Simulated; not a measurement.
HfTaN2 under changes of volume

One of the cells (11.189 Å³/atom); the others are scaled copies at fixed shape and fractional positions:

```
Ta Hf N
1.0
     1.58632    0.91586    5.13439
    -1.58632    0.91586    5.13439
     0.00000   -1.83172    5.13439
Ta Hf N
1 1 2
Direct
  0.50000 0.50000 0.50000
  0.00000 0.00000 0.00000
  0.74970 0.74970 0.74970
  0.25030 0.25030 0.25030
```

The cell comes from a database or a generator and needn't be the stable form of this composition.

* Program: an electronic-structure code
* Functional: r2SCAN
* Potentials or basis: built-in PAW
* Cutoff: 500 eV (not typed: the program's choice for these potentials)
* k mesh: 10 × 10 × 10
* Occupations: fermi-dirac, width 0.05 eV
* Spin: no spin polarisation

```csv
volume (Å³/atom),energy over the lowest point (meV/atom),pressure (GPa),largest force (eV/Å)
10.518,?,?,?
10.742,9.27,10.3,0.143
10.965,0.00,3.2,0.117
11.189,0.10,-3.2,0.091
11.413,8.60,-8.9,0.067
11.637,24.65,-14.0,0.044
11.861,47.49,-18.6,0.022
```

Q: What does the run at 10.518 Å³/atom give?

A: Energy over the lowest point 28.95 meV/atom; pressure 18.1 GPa; largest force 0.170 eV/Å.

Worked out: A Birch-Murnaghan fit of order 3 (a polynomial in V^(-2/3)) to the other rows has its minimum at 11.07 Å³/atom with B0 = V·E''(V) = 315 GPa and B' = 4.4 at fixed shape and positions, which overstates the stiffness. It gives 29.04 meV/atom at 10.518 Å³/atom, against the run's 28.95, and -dE/dV = 18.2 GPa, against 18.1.

Energies are extrapolated to zero smearing.

Caveats: the PAW data sets come from PBE, with cores solved anew for the run's functional, which leaves a small shift of forces and pressure.

Run times: 7 timed runs behind this (r2SCAN single point; inputs of 4 atoms) took 9.7 to 13 s of wall time each (median 12 s), on 2 threads of Intel Xeon Platinum 8259CL (Skylake/Cascade Lake). Launch command: `dft run input.yaml --threads 2 --pin off --max-ram 5632MiB --backend cpu --events-out ev --progress --plain --runs-dir out`. The hosts were shared, so the times are rough. The program was a development build.
